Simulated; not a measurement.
# C₂H₉AlOSi: single points with varied inputs, part 2 of 2

Gaussian basis; the settings change from run to run.

## 7. PBE/cc-pVTZ-DK

Input file in.yaml:

```yaml
crystal:
  periodic: [false, false, false]
  atoms:
    - {symbol: C, position_ang: [-1.613538, -0.072072, 0.915775]}
    - {symbol: Si, position_ang: [0.195147, 0.302601, 0.558884]}
    - {symbol: C, position_ang: [1.287948, -1.105967, 1.172981]}
    - {symbol: Al, position_ang: [0.577615, 0.793872, -1.816046]}
    - {symbol: O, position_ang: [-0.820221, 1.013255, -2.766106]}
    - {symbol: H, position_ang: [-1.935136, -0.973640, 0.388804]}
    - {symbol: H, position_ang: [-2.254804, 0.748626, 0.587558]}
    - {symbol: H, position_ang: [-1.774514, -0.226803, 1.986013]}
    - {symbol: H, position_ang: [0.577568, 1.528635, 1.332620]}
    - {symbol: H, position_ang: [1.143642, -1.262524, 2.245367]}
    - {symbol: H, position_ang: [2.345713, -0.891773, 1.003631]}
    - {symbol: H, position_ang: [1.048784, -2.041992, 0.661900]}
    - {symbol: H, position_ang: [1.990929, 0.934232, -2.544601]}
    - {symbol: H, position_ang: [-0.782032, 1.224252, -3.698181]}
basis:
  gaussian: {orbitals: cc-pVTZ-DK}
hamiltonian: {xc: {name: PBE}}
output: {forces: true}
```

Command:

```
$ dft run in.yaml --threads 4 --pin off --events-out ev --progress --plain --max-ram 10444MiB
```

Standard output, cut to the lines that bear on the results:

```text
Functional definition: PBE
  name "PBE"
  cite "Perdew, Burke & Ernzerhof, Phys. Rev. Lett. 77, 3865 (1996) doi:10.1103/PhysRevLett.77.3865"
  parent pbe
[...]
1576 factors; their error is unknown
[...]
mean field -18763.91119760 eV, -689.5610178760 hartree, gradient 5.4e-5 eV, S^2 0.000000; 0 other end points of the search recorded, 0 dependent functions left out
[...]
reference -18763.91125364 eV, -689.5610199353 hartree; 28, 28 occupied and 256, 256 virtual orbitals, 1576 factors
Total energy: -18763.91125364 eV, -689.5610199353 hartree
Relativity: scalar
Atom 0 at    -1.613538    -0.072072     0.915775 Å, force    -0.098225    -0.009008     0.027160 eV/Å
Atom 1 at     0.195147     0.302601     0.558884 Å, force     0.037779     0.106543    -0.191467 eV/Å
Atom 2 at     1.287948    -1.105967     1.172981 Å, force     0.068451    -0.064976     0.024660 eV/Å
[...]
Atom 4 at    -0.820221     1.013255    -2.766106 Å, force    -0.558075    -0.031733     0.149219 eV/Å
Atom 5 at    -1.935136    -0.973640     0.388804 Å, force    -0.066828    -0.164178    -0.091897 eV/Å
Atom 6 at    -2.254804     0.748626     0.587558 Å, force    -0.127842     0.144956    -0.053374 eV/Å
Atom 7 at    -1.774514    -0.226803     1.986013 Å, force    -0.042094    -0.030438     0.200410 eV/Å
Atom 8 at     0.577568     1.528635     1.332620 Å, force     0.052232     0.163701     0.099021 eV/Å
Atom 9 at     1.143642    -1.262524     2.245367 Å, force    -0.022200    -0.032430     0.202012 eV/Å
Atom 10 at     2.345713    -0.891773     1.003631 Å, force     0.196907     0.027273    -0.025454 eV/Å
Atom 11 at     1.048784    -2.041992     0.661900 Å, force    -0.035749    -0.173391    -0.089135 eV/Å
Atom 12 at     1.990929     0.934232    -2.544601 Å, force     0.156203     0.013552    -0.076656 eV/Å
Atom 13 at    -0.782032     1.224252    -3.698181 Å, force     0.026438     0.110600    -0.490225 eV/Å
Dipole moment:     0.010156    -0.106794    -0.075090 e Å
```

Wall time 2.4 s (4 threads of Intel Xeon Platinum 8488C, shared host); peak memory 0.42 GiB.

Largest force 0.579 eV/Å, dipole 0.63 D.

## 8. wB97M-V/def2-mTZVPP

This run has unrestricted orbitals, relativity set to none, the search for lower states set to light.

Changes to in.yaml since step 7:

```diff
@@ -18,4 +18,5 @@
 basis:
-  gaussian: {orbitals: cc-pVTZ-DK}
-hamiltonian: {xc: {name: PBE}}
-output: {forces: true}
+  gaussian: {orbitals: def2-mTZVPP}
+magnetization: {spin_polarized: true, initial_magnetization: 0}
+hamiltonian: {xc: {name: wB97M-V}, pseudopotentials: {relativity: none}}
+scf: {lower_state_search: light}
```

Launched as before.

Standard output, cut to the lines that bear on the results:

```text
Functional definition: wB97M-V
  name "wB97M-V"
  cite "Mardirossian & Head-Gordon, J. Chem. Phys. 144, 214110 (2016) doi:10.1063/1.4952647"
  cite "Becke, J. Chem. Phys. 107, 8554 (1997) doi:10.1063/1.475007"
  cite "Vydrov & Van Voorhis, J. Chem. Phys. 133, 244103 (2010) doi:10.1063/1.3521275"
  # Of w^i u^j: cxij and so on, Table III.
[...]
  gx(w, u) = 1 - cx + cx01*u + cx10*w
  gss(w, u) = css00 + css04*u^4 + css10*w + css20*w^2 + css43*w^4*u^3
  gos(w, u) = cos00 + cos10*w + (cos20 + cos21*u)*w^2 + (cos60 + cos61*u)*w^6
[...]
      + integral(e_c_pw_mod_opposite_spin*gos(b97_w_opposite, b97_u_opposite)) + vv10(b, c)
1516 factors; their error is unknown
401 factors; integrals over basis functions are off by at most 9.6e-6 eV
[...]
mean field -18742.78126994 eV, -688.7845073570 hartree, gradient 5.1e-5 eV, S^2 0.000000; 0 other end points of the search recorded, 0 dependent functions left out
reference -18742.78133035 eV, -688.7845095768 hartree; 28, 28 occupied and 128, 128 virtual orbitals, 1516 factors
Total energy: -18742.78133035 eV, -688.7845095768 hartree
```

It took 6.5 s on 4 threads of Intel Xeon Platinum 8488C, shared host; peak memory 0.91 GiB.

⟨S²⟩ 0.000.

## 9. B2GP-PLYP/def2-SVPD

Set apart from the defaults: charge +1, multiplicity 2, finite nuclei, the search for lower states set to off.

Changes to in.yaml since step 8:

```diff
@@ -18,5 +18,7 @@
 basis:
-  gaussian: {orbitals: def2-mTZVPP}
-magnetization: {spin_polarized: true, initial_magnetization: 0}
-hamiltonian: {xc: {name: wB97M-V}, pseudopotentials: {relativity: none}}
-scf: {lower_state_search: light}
+  gaussian: {orbitals: def2-SVPD, nuclear_model: gaussian}
+total_charge: 1
+magnetization: {spin_polarized: true, initial_magnetization: 1}
+hamiltonian: {xc: {name: B2GP-PLYP}}
+scf: {lower_state_search: off}
+output: {forces: true}
```

The command is unchanged.

Standard output, cut to the lines that bear on the results:

```text
Functional definition: B2GP-PLYP
  name "B2GP-PLYP"
  cite "Karton, Tarnopolsky, Lamère, Schatz & Martin, J. Phys. Chem. A 112, 12868 (2008) doi:10.1021/jp801805p"
  cite "Becke, Phys. Rev. A 38, 3098 (1988) doi:10.1103/PhysRevA.38.3098"
  cite "Lee, Yang & Parr, Phys. Rev. B 37, 785 (1988) doi:10.1103/PhysRevB.37.785"
[...]
1778 factors; integrals over basis functions are off by at most 1.2e-3 eV
[...]
mean field -18705.92563955 eV, -687.4300879216 hartree, gradient 9.2e-6 eV, S^2 0.766000; 0 other end points of the search recorded, 0 dependent functions left out
13 core orbitals not correlated: weight in the atoms' cores, before any rotation towards them, 1.000 or more for the frozen orbitals, at most 0.000 for the correlated occupied ones
reference -18705.92579812 eV, -687.4300937491 hartree; 15, 14 occupied and 155, 156 virtual orbitals, 1778 factors
[...]
Atom 5 at    -1.935136    -0.973640     0.388804 Å, force    -0.132859    -0.159588    -0.019877 eV/Å
Atom 6 at    -2.254804     0.748626     0.587558 Å, force    -0.205221     0.101372     0.014973 eV/Å
Atom 7 at    -1.774514    -0.226803     1.986013 Å, force     0.409872     0.051155     0.336536 eV/Å
Atom 8 at     0.577568     1.528635     1.332620 Å, force     0.155661     0.265554    -0.772963 eV/Å
Atom 9 at     1.143642    -1.262524     2.245367 Å, force    -0.306963     0.282625     0.258064 eV/Å
Atom 10 at     2.345713    -0.891773     1.003631 Å, force     0.207500    -0.042480     0.057332 eV/Å
Atom 11 at     1.048784    -2.041992     0.661900 Å, force    -0.000384    -0.209661    -0.000571 eV/Å
Atom 12 at     1.990929     0.934232    -2.544601 Å, force     0.136242    -0.142289     0.620628 eV/Å
Atom 13 at    -0.782032     1.224252    -3.698181 Å, force    -0.243504     0.089704    -0.376877 eV/Å
Dipole moment:     0.412266     0.014006    -0.101065 e Å
Checks for a lower state left out: starts, cluster_reference, orbital_swaps, neighbouring_geometries, increment
```

Wall time 15 s (4 threads of Intel Xeon Platinum 8488C, shared host); peak memory 1.1 GiB.

Largest force 4.184 eV/Å, ⟨S²⟩ 0.766.

## 10. rPW86-PBE/ANO-RCC-VTZP

Set apart from the defaults: charge -1, multiplicity 2, atoms shaken by 0.03 Å.

Input file in.yaml:

```yaml
crystal:
  periodic: [false, false, false]
  atoms:
    - {symbol: C, position_ang: [-1.632642, -0.019571, 0.941243]}
    - {symbol: Si, position_ang: [0.198801, 0.338711, 0.524919]}
    - {symbol: C, position_ang: [1.303035, -1.132976, 1.141619]}
    - {symbol: Al, position_ang: [0.511134, 0.829267, -1.843366]}
    - {symbol: O, position_ang: [-0.800114, 0.993267, -2.813817]}
    - {symbol: H, position_ang: [-1.936741, -0.960033, 0.344025]}
    - {symbol: H, position_ang: [-2.253625, 0.748237, 0.577490]}
    - {symbol: H, position_ang: [-1.753377, -0.232285, 1.955184]}
    - {symbol: H, position_ang: [0.598803, 1.553899, 1.350196]}
    - {symbol: H, position_ang: [1.150033, -1.271699, 2.282534]}
    - {symbol: H, position_ang: [2.340972, -0.903892, 1.012392]}
    - {symbol: H, position_ang: [1.081630, -1.960239, 0.628872]}
    - {symbol: H, position_ang: [2.042370, 0.887114, -2.531385]}
    - {symbol: H, position_ang: [-0.824938, 1.268855, -3.721201]}
basis:
  gaussian: {orbitals: ANO-RCC-VTZP}
total_charge: -1
magnetization: {spin_polarized: true, initial_magnetization: 1}
hamiltonian: {xc: {name: rPW86-PBE}}
output: {forces: true}
```

The command is unchanged.

Standard output, cut to the lines that bear on the results:

```text
Functional definition: rPW86-PBE
  name "rPW86-PBE"
  cite "Murray, Lee & Langreth, J. Chem. Theory Comput. 5, 2754 (2009) doi:10.1021/ct900365q"
  cite "Perdew, Burke & Ernzerhof, Phys. Rev. Lett. 77, 3865 (1996) doi:10.1103/PhysRevLett.77.3865"
  parent pbe
[...]
1873 factors; their error is unknown
[...]
mean field -18802.25586199 eV, -690.9701583012 hartree, gradient 2.3e-6 eV, S^2 0.753627; 8 other end points of the search recorded, 0 dependent functions left out
[...]
reference -18802.25605023 eV, -690.9701652192 hartree; 29, 28 occupied and 255, 256 virtual orbitals, 1873 factors
Total energy: -18802.25605023 eV, -690.9701652192 hartree
Relativity: scalar
Atom 0 at    -1.632642    -0.019571     0.941243 Å, force     0.790605    -2.166221    -2.253942 eV/Å
Atom 1 at     0.198801     0.338711     0.524919 Å, force     0.371907     0.076583    -0.559640 eV/Å
[...]
Atom 4 at    -0.800114     0.993267    -2.813817 Å, force    -2.898807     0.163418    -1.600370 eV/Å
Atom 5 at    -1.936741    -0.960033     0.344025 Å, force     0.422132     1.117308     0.823302 eV/Å
Atom 6 at    -2.253625     0.748237     0.577490 Å, force    -0.929417     1.184970    -0.203471 eV/Å
Atom 7 at    -1.753377    -0.232285     1.955184 Å, force    -0.457423    -0.220878     1.865997 eV/Å
Atom 8 at     0.598803     1.553899     1.350196 Å, force    -0.023115    -0.209028     0.223815 eV/Å
Atom 9 at     1.150033    -1.271699     2.282534 Å, force     0.107500    -0.057413    -1.356344 eV/Å
Atom 10 at     2.340972    -0.903892     1.012392 Å, force     0.845276     0.223029    -0.196075 eV/Å
Atom 11 at     1.081630    -1.960239     0.628872 Å, force    -0.953087    -3.421772    -1.895821 eV/Å
Atom 12 at     2.042370     0.887114    -2.531385 Å, force    -0.539084    -0.006232     0.114384 eV/Å
Atom 13 at    -0.824938     1.268855    -3.721201 Å, force     0.026751     0.174911    -0.601134 eV/Å
Dipole moment:    -0.599305     0.247229    -0.062656 e Å
```

Run time: 34 s. Hardware: 4 threads of Intel Xeon Platinum 8488C, shared host; peak memory 1.2 GiB.

Largest force 5.018 eV/Å, ⟨S²⟩ 0.754.

## 11. All runs side by side

| level | charge | multiplicity | geometry | functions | energy (eV) | time |
| --- | --- | --- | --- | --- | --- | --- |
| HF/cc-pVTZ | 0 | 1 | shaken | 284 | -18687.765 | 3.8 s |
| B2GP-PLYP/pcseg-2 | 0 | 3 | scaled | 284 | -18725.694 | 76 s |
| BLYP/6-31G | 0 | 1 | relaxed | 71 | -18739.270 | 0.6 s |
| r2SCANh/aug-cc-pVTZ | 0 | 1 | relaxed | 445 | -18742.570 | 10 s |
| HSE06/aug-cc-pVDZ | 0 | 1 | relaxed | 204 | -18732.658 | 2.1 s |
| PBE/cc-pVTZ-DK | 0 | 1 | relaxed | 284 | -18763.911 | 2.4 s |
| wB97M-V/def2-mTZVPP | 0 | 1 | relaxed | 156 | -18742.781 | 6.5 s |
| B2GP-PLYP/def2-SVPD | 1 | 2 | relaxed | 183 | -18713.426 | 15 s |
| rPW86-PBE/ANO-RCC-VTZP | -1 | 2 | shaken | 284 | -18802.256 | 34 s |

## 12. Summary of results

The summary covers parts 1 to 2.

```
                                         quantity                    value
                                             runs                        9
                                         quickest        BLYP/6-31G, 0.6 s
                                          slowest  B2GP-PLYP/pcseg-2, 76 s
spread of total energies, same state and geometry                  31.3 eV
```

B2GP-PLYP/pcseg-2 took 127 times as long as BLYP/6-31G. The jobs differ in tasks and options as well as level. Total energies at one charge and spin differ by 31 eV between levels, so only differences within one level mean anything. Some of these runs are scalar-relativistic and others not, which shifts the totals of all-electron atoms past neon by several eV an atom and more; core potentials, where a basis has them, take the core out of the total altogether. At the PBE0-D4/def2-TZVP geometry and in the same state, the sound runs without point charges leave forces up to 0.58 eV/Å (PBE/cc-pVTZ-DK), against 7.7 eV/Å where the atoms were moved.
